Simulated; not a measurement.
# C₄H₁₂HfS₄: single points with varied inputs

Aim: run C₄H₁₂HfS₄ under a spread of inputs, and see what each costs and gives.

The runs use an electronic-structure code, Gaussian basis; the settings change from run to run.

## 1. The molecule

The structure was relaxed beforehand with PBE0-D4 in a triple-zeta def2 set. Hf takes a core potential in def2 sets; no spin-orbit term is included.

SMILES `C[S][Hf]([S]C)([S]C)[S]C`, 21 atoms, charge 0, spin multiplicity 1.

Atoms are counted from 1 here; the program's logs count them from 0.

Bond lengths: C1–S2 1.829 Å, C1–H10 1.089 Å, C1–H11 1.089 Å, C1–H12 1.097 Å, S2–Hf3 2.417 Å, Hf3–S4 2.436 Å, Hf3–S6 2.417 Å, Hf3–S8 2.410 Å, S4–C5 1.825 Å, C5–H13 1.090 Å, C5–H14 1.090 Å, C5–H15 1.089 Å, S6–C7 1.824 Å, C7–H16 1.089 Å, C7–H17 1.089 Å, C7–H18 1.088 Å, S8–C9 1.825 Å, C9–H19 1.093 Å and more. Angles: S2–C1–H10 109.4°, S2–C1–H11 108.7°, S2–C1–H12 113.3°, H10–C1–H11 109.8°, H10–C1–H12 107.6°, H11–C1–H12 108.1°, C1–S2–Hf3 91.6°, S2–Hf3–S4 108.2°, S2–Hf3–S6 113.1°, S2–Hf3–S8 106.4°, S4–Hf3–S6 108.9°, S4–Hf3–S8 112.0°, S6–Hf3–S8 108.3°, Hf3–S4–C5 105.1°, S4–C5–H13 107.4°, S4–C5–H14 112.0°, S4–C5–H15 109.8°, H13–C5–H14 108.9° and more.

## 2. RPA/def2-SVPD

Set apart from the defaults: coordinates scaled by 1.12, density fitting with def2-universal-jkfit.

Input file in.yaml:

```yaml
crystal:
  periodic: [false, false, false]
  atoms:
    - {symbol: C, position_ang: [0.335364, 2.637100, -0.238433]}
    - {symbol: S, position_ang: [-1.354043, 1.538370, 0.126445]}
    - {symbol: Hf, position_ang: [0.113232, -0.660296, 0.712459]}
    - {symbol: S, position_ang: [1.653908, -1.261863, -1.458017]}
    - {symbol: C, position_ang: [0.458429, -0.900720, -3.075885]}
    - {symbol: S, position_ang: [1.721208, -0.324073, 2.863700]}
    - {symbol: C, position_ang: [1.411393, 1.566280, 3.572079]}
    - {symbol: S, position_ang: [-1.650913, -2.624313, 1.273626]}
    - {symbol: C, position_ang: [-2.303373, -2.925249, -0.640503]}
    - {symbol: H, position_ang: [0.357777, 2.965964, -1.412729]}
    - {symbol: H, position_ang: [0.315525, 3.630945, 0.468750]}
    - {symbol: H, position_ang: [1.374116, 2.023799, -0.004468]}
    - {symbol: H, position_ang: [1.180089, -0.535735, -3.989782]}
    - {symbol: H, position_ang: [-0.365809, -0.029324, -2.849808]}
    - {symbol: H, position_ang: [-0.110324, -1.927834, -3.408017]}
    - {symbol: H, position_ang: [1.440127, 1.510251, 4.790316]}
    - {symbol: H, position_ang: [2.310288, 2.293699, 3.183119]}
    - {symbol: H, position_ang: [0.332927, 2.011964, 3.219530]}
    - {symbol: H, position_ang: [-2.065440, -1.978478, -1.379015]}
    - {symbol: H, position_ang: [-1.779372, -3.927701, -1.096403]}
    - {symbol: H, position_ang: [-3.514435, -3.071140, -0.604211]}
basis:
  gaussian: {orbitals: def2-SVPD, fitting: {mean_field: def2-universal-jkfit}}
hamiltonian: {xc: {name: HF}}
correlation: {method: rpa}
```

Launch:

```
$ dft run in.yaml --threads 4 --pin off --events-out ev --progress --plain --max-ram 46080MiB --backend cuda --devices 0, --max-vram 37GiB
```

Log:

```text
Functional definition: HF
  name "HF"
  cite "Fock, Z. Phys. 61, 126 (1930) doi:10.1007/BF01340294"
  parent pbe
  exchange = exact_x
  correlation = 0
1255 factors; integrals over basis functions are off by at most 3.2e-1 eV
mean field evaluation 1: about -48849.7308 eV, gradient 3.9e1 eV
mean field evaluation 2: about -48851.7815 eV, gradient 3.6e1 eV
mean field evaluation 4: about -48855.7903 eV, gradient 1.4e0 eV
mean field evaluation 8: about -48855.8035 eV, gradient 1.7e-6 eV
mean field -48855.80352239 eV, -1795.4176637947 hartree, gradient 1.7e-6 eV, S^2 0.000000; 0 other end points of the search recorded, 0 dependent functions left out
24 core orbitals not correlated: weight in the atoms' cores, before any rotation towards them, 1.000 or more for the frozen orbitals, at most 0.000 for the correlated occupied ones
reference -48855.80352239 eV, -1795.4176637947 hartree; 32, 32 occupied and 263, 263 virtual orbitals, 1255 factors
Total energy: -48900.15203071 eV, -1797.0474414149 hartree
```

It took 2.4 s on 1 × H100 (card shared with other runs) with 4 threads of AMD EPYC 7R13, shared host; peak host memory 1.4 GiB.

## 3. r2SCAN/def2-mTZVPP

Options: density fitting with def2-universal-jkfit, a point charge of -1.00 e beside it, rVV10 dispersion.

Input file in.yaml:

```yaml
crystal:
  periodic: [false, false, false]
  atoms:
    - {symbol: C, position_ang: [0.299433, 2.354554, -0.212887]}
    - {symbol: S, position_ang: [-1.208967, 1.373544, 0.112897]}
    - {symbol: Hf, position_ang: [0.101100, -0.589550, 0.636124]}
    - {symbol: S, position_ang: [1.476703, -1.126663, -1.301801]}
    - {symbol: C, position_ang: [0.409311, -0.804214, -2.746326]}
    - {symbol: S, position_ang: [1.536793, -0.289351, 2.556875]}
    - {symbol: C, position_ang: [1.260172, 1.398464, 3.189356]}
    - {symbol: S, position_ang: [-1.474029, -2.343137, 1.137166]}
    - {symbol: C, position_ang: [-2.056583, -2.611829, -0.571877]}
    - {symbol: H, position_ang: [0.319444, 2.648182, -1.261365]}
    - {symbol: H, position_ang: [0.281719, 3.241915, 0.418527]}
    - {symbol: H, position_ang: [1.226890, 1.806964, -0.003989]}
    - {symbol: H, position_ang: [1.053651, -0.478335, -3.562306]}
    - {symbol: H, position_ang: [-0.326615, -0.026182, -2.544472]}
    - {symbol: H, position_ang: [-0.098504, -1.721281, -3.042873]}
    - {symbol: H, position_ang: [1.285828, 1.348438, 4.277068]}
    - {symbol: H, position_ang: [2.062757, 2.047946, 2.842071]}
    - {symbol: H, position_ang: [0.297256, 1.796397, 2.874580]}
    - {symbol: H, position_ang: [-1.844143, -1.766498, -1.231263]}
    - {symbol: H, position_ang: [-1.588725, -3.506876, -0.978931]}
    - {symbol: H, position_ang: [-3.137889, -2.742089, -0.539474]}
basis:
  gaussian: {orbitals: def2-mTZVPP, fitting: {mean_field: def2-universal-jkfit}, point_charges: [{charge: -1.00, position_ang: [5.585, 0.111, 0.592]}]}
hamiltonian: {xc: {name: r2SCAN}, dispersion: rvv10}
```

Launched as before.

Log (excerpt; [...] marks lines left out):

```text
Functional definition: r2SCAN+rVV10
  name "r2SCAN+rVV10"
  cite "Furness, Kaplan, Ning, Perdew & Sun, J. Phys. Chem. Lett. 11, 8208 (2020) doi:10.1021/acs.jpclett.0c02405"
  cite "Furness, Kaplan, Ning, Perdew & Sun, J. Phys. Chem. Lett. 11, 9248 (2020) doi:10.1021/acs.jpclett.0c03077"
  cite "Vydrov & Van Voorhis, J. Chem. Phys. 133, 244103 (2010) doi:10.1063/1.3521275"
  cite "Sabatini, Gorni & de Gironcoli, Phys. Rev. B 87, 041108(R) (2013) doi:10.1103/PhysRevB.87.041108"
  cite "Ning et al., Phys. Rev. B 106, 075422 (2022) doi:10.1103/PhysRevB.106.075422"
  parent "r2scan"
[...]
1255 factors; integrals over basis functions are off by at most 2.1e-1 eV
[...]
mean field -48989.58935909 eV, -1800.3342026101 hartree, gradient 6.0e-5 eV, S^2 0.000000; 0 other end points of the search recorded, 0 dependent functions left out
reference -48989.58937382 eV, -1800.3342031516 hartree; 56, 56 occupied and 224, 224 virtual orbitals, 1255 factors
Total energy: -48989.58937382 eV, -1800.3342031516 hartree
```

It took 2.7 s on 1 × H100 (card shared with other runs) with 4 threads of AMD EPYC 7R13, shared host; peak host memory 0.89 GiB.

## 4. B3LYP/def2-SVPD

This run has finite nuclei, D3(BJ) dispersion, relativity set to scalar.

in.yaml: that of step 3 with these lines changed.

```diff
@@ -25,3 +25,4 @@
 basis:
-  gaussian: {orbitals: def2-mTZVPP, fitting: {mean_field: def2-universal-jkfit}, point_charges: [{charge: -1.00, position_ang: [5.585, 0.111, 0.592]}]}
-hamiltonian: {xc: {name: r2SCAN}, dispersion: rvv10}
+  gaussian: {orbitals: def2-SVPD, nuclear_model: gaussian}
+hamiltonian: {xc: {name: B3LYP}, dispersion: d3bj, pseudopotentials: {relativity: scalar}}
+output: {forces: true}
```

The command is unchanged.

Log (excerpt; [...] marks lines left out):

```text
Functional definition: B3LYP
  name "B3LYP"
  cite "Stephens, Devlin, Chabalowski & Frisch, J. Phys. Chem. 98, 11623 (1994) doi:10.1021/j100096a001"
  cite "Becke, Phys. Rev. A 38, 3098 (1988) doi:10.1103/PhysRevA.38.3098"
  cite "Lee, Yang & Parr, Phys. Rev. B 37, 785 (1988) doi:10.1103/PhysRevB.37.785"
  cite "Vosko, Wilk & Nusair, Can. J. Phys. 58, 1200 (1980) doi:10.1139/p80-159"
[...]
3056 factors; integrals over basis functions are off by at most 1.3e-3 eV
[...]
mean field -49089.51001300 eV, -1804.0062189126 hartree, gradient 3.2e-5 eV, S^2 0.000000; 0 other end points of the search recorded, 0 dependent functions left out
[...]
reference -49089.51041903 eV, -1804.0062338342 hartree; 56, 56 occupied and 263, 263 virtual orbitals, 3056 factors
Total energy: -49090.91416376 eV, -1804.0578205015 hartree
Relativity: scalar
[...]
Atom 11 at     1.226890     1.806964    -0.003989 Å, force     0.173413    -0.082193     0.037856 eV/Å
Atom 12 at     1.053651    -0.478335    -3.562306 Å, force     0.109409     0.074011    -0.186322 eV/Å
Atom 13 at    -0.326615    -0.026182    -2.544472 Å, force    -0.179604     0.169053     0.032297 eV/Å
Atom 14 at    -0.098504    -1.721281    -3.042873 Å, force    -0.146810    -0.197085    -0.079606 eV/Å
Atom 15 at     1.285828     1.348438     4.277068 Å, force    -0.005553     0.017246     0.238974 eV/Å
Atom 16 at     2.062757     2.047946     2.842071 Å, force     0.174711     0.179561    -0.083557 eV/Å
Atom 17 at     0.297256     1.796397     2.874580 Å, force    -0.215805     0.113942    -0.075307 eV/Å
Atom 18 at    -1.844143    -1.766498    -1.231263 Å, force     0.044935     0.151937    -0.161062 eV/Å
Atom 19 at    -1.588725    -3.506876    -0.978931 Å, force     0.107208    -0.200577    -0.128175 eV/Å
Atom 20 at    -3.137889    -2.742089    -0.539474 Å, force    -0.238217    -0.016723    -0.027715 eV/Å
Dipole moment:    -0.092051     0.480729    -0.359231 e Å
```

Wall time 2.9 s (1 × H100 (card shared with other runs) with 4 threads of AMD EPYC 7R13, shared host); peak host memory 1.1 GiB.

Largest force 0.525 eV/Å, dipole 2.92 D.

## 5. PBE/def2-mTZVPP

Set apart from the defaults: multiplicity 3, D4 dispersion.

in.yaml: that of step 4 with these lines changed.

```diff
@@ -25,4 +25,4 @@
 basis:
-  gaussian: {orbitals: def2-SVPD, nuclear_model: gaussian}
-hamiltonian: {xc: {name: B3LYP}, dispersion: d3bj, pseudopotentials: {relativity: scalar}}
-output: {forces: true}
+  gaussian: {orbitals: def2-mTZVPP}
+magnetization: {spin_polarized: true, initial_magnetization: 2}
+hamiltonian: {xc: {name: PBE}, dispersion: d4}
```

Launched as before.

Log (excerpt; [...] marks lines left out):

```text
Functional definition: PBE
  name "PBE"
  cite "Perdew, Burke & Ernzerhof, Phys. Rev. Lett. 77, 3865 (1996) doi:10.1103/PhysRevLett.77.3865"
  parent pbe
[...]
2752 factors; their error is unknown
[...]
mean field -48971.53965126 eV, -1799.6708880819 hartree, gradient 4.2e-6 eV, S^2 2.002649; 10 other end points of the search recorded, 0 dependent functions left out
reference -48971.53970735 eV, -1799.6708901433 hartree; 57, 55 occupied and 223, 225 virtual orbitals, 2752 factors
Total energy: -48972.26742521 eV, -1799.6976332815 hartree
```

Run time: 11 s. Hardware: 1 × H100 (card shared with other runs) with 4 threads of AMD EPYC 7R13, shared host; peak host memory 1.1 GiB.

⟨S²⟩ 2.003.

## 6. r2SCAN0/def2-mTZVPP

Set apart from the defaults: multiplicity 3, restricted open-shell orbitals, coordinates scaled by 1.12, D3(BJ) with three-body dispersion.

Input file in.yaml:

```yaml
crystal:
  periodic: [false, false, false]
  atoms:
    - {symbol: C, position_ang: [0.335364, 2.637100, -0.238433]}
    - {symbol: S, position_ang: [-1.354043, 1.538370, 0.126445]}
    - {symbol: Hf, position_ang: [0.113232, -0.660296, 0.712459]}
    - {symbol: S, position_ang: [1.653908, -1.261863, -1.458017]}
    - {symbol: C, position_ang: [0.458429, -0.900720, -3.075885]}
    - {symbol: S, position_ang: [1.721208, -0.324073, 2.863700]}
    - {symbol: C, position_ang: [1.411393, 1.566280, 3.572079]}
    - {symbol: S, position_ang: [-1.650913, -2.624313, 1.273626]}
    - {symbol: C, position_ang: [-2.303373, -2.925249, -0.640503]}
    - {symbol: H, position_ang: [0.357777, 2.965964, -1.412729]}
    - {symbol: H, position_ang: [0.315525, 3.630945, 0.468750]}
    - {symbol: H, position_ang: [1.374116, 2.023799, -0.004468]}
    - {symbol: H, position_ang: [1.180089, -0.535735, -3.989782]}
    - {symbol: H, position_ang: [-0.365809, -0.029324, -2.849808]}
    - {symbol: H, position_ang: [-0.110324, -1.927834, -3.408017]}
    - {symbol: H, position_ang: [1.440127, 1.510251, 4.790316]}
    - {symbol: H, position_ang: [2.310288, 2.293699, 3.183119]}
    - {symbol: H, position_ang: [0.332927, 2.011964, 3.219530]}
    - {symbol: H, position_ang: [-2.065440, -1.978478, -1.379015]}
    - {symbol: H, position_ang: [-1.779372, -3.927701, -1.096403]}
    - {symbol: H, position_ang: [-3.514435, -3.071140, -0.604211]}
basis:
  gaussian: {orbitals: def2-mTZVPP}
magnetization: {spin_polarized: false, initial_magnetization: 2}
hamiltonian: {xc: {name: r2SCAN0}, dispersion: d3bjatm}
```

Launched as before.

Log (excerpt; [...] marks lines left out):

```text
Functional definition: r2SCAN0
  name "r2SCAN0"
  cite "Bursch, Neugebauer, Ehlert & Grimme, J. Chem. Phys. 156, 134105 (2022) doi:10.1063/5.0086040"
  cite "Furness, Kaplan, Ning, Perdew & Sun, J. Phys. Chem. Lett. 11, 8208 (2020) doi:10.1021/acs.jpclett.0c02405"
  cite "Furness, Kaplan, Ning, Perdew & Sun, J. Phys. Chem. Lett. 11, 9248 (2020) doi:10.1021/acs.jpclett.0c03077"
  parent r2scan
[...]
2647 factors; integrals over basis functions are off by at most 1.3e-3 eV
[...]
mean field -48983.10894157 eV, -1800.0960516591 hartree, gradient 2.8e-6 eV, S^2 2.000000; 21 other end points of the search recorded, 0 dependent functions left out
reference -48983.10895581 eV, -1800.0960521821 hartree; 57, 55 occupied and 223, 225 virtual orbitals, 2647 factors
Total energy: -48983.36951895 eV, -1800.1056277011 hartree
```

Wall time 26 s (1 × H100 (card shared with other runs) with 4 threads of AMD EPYC 7R13, shared host); peak host memory 1.2 GiB.

(Continued in part 2 of 2.)
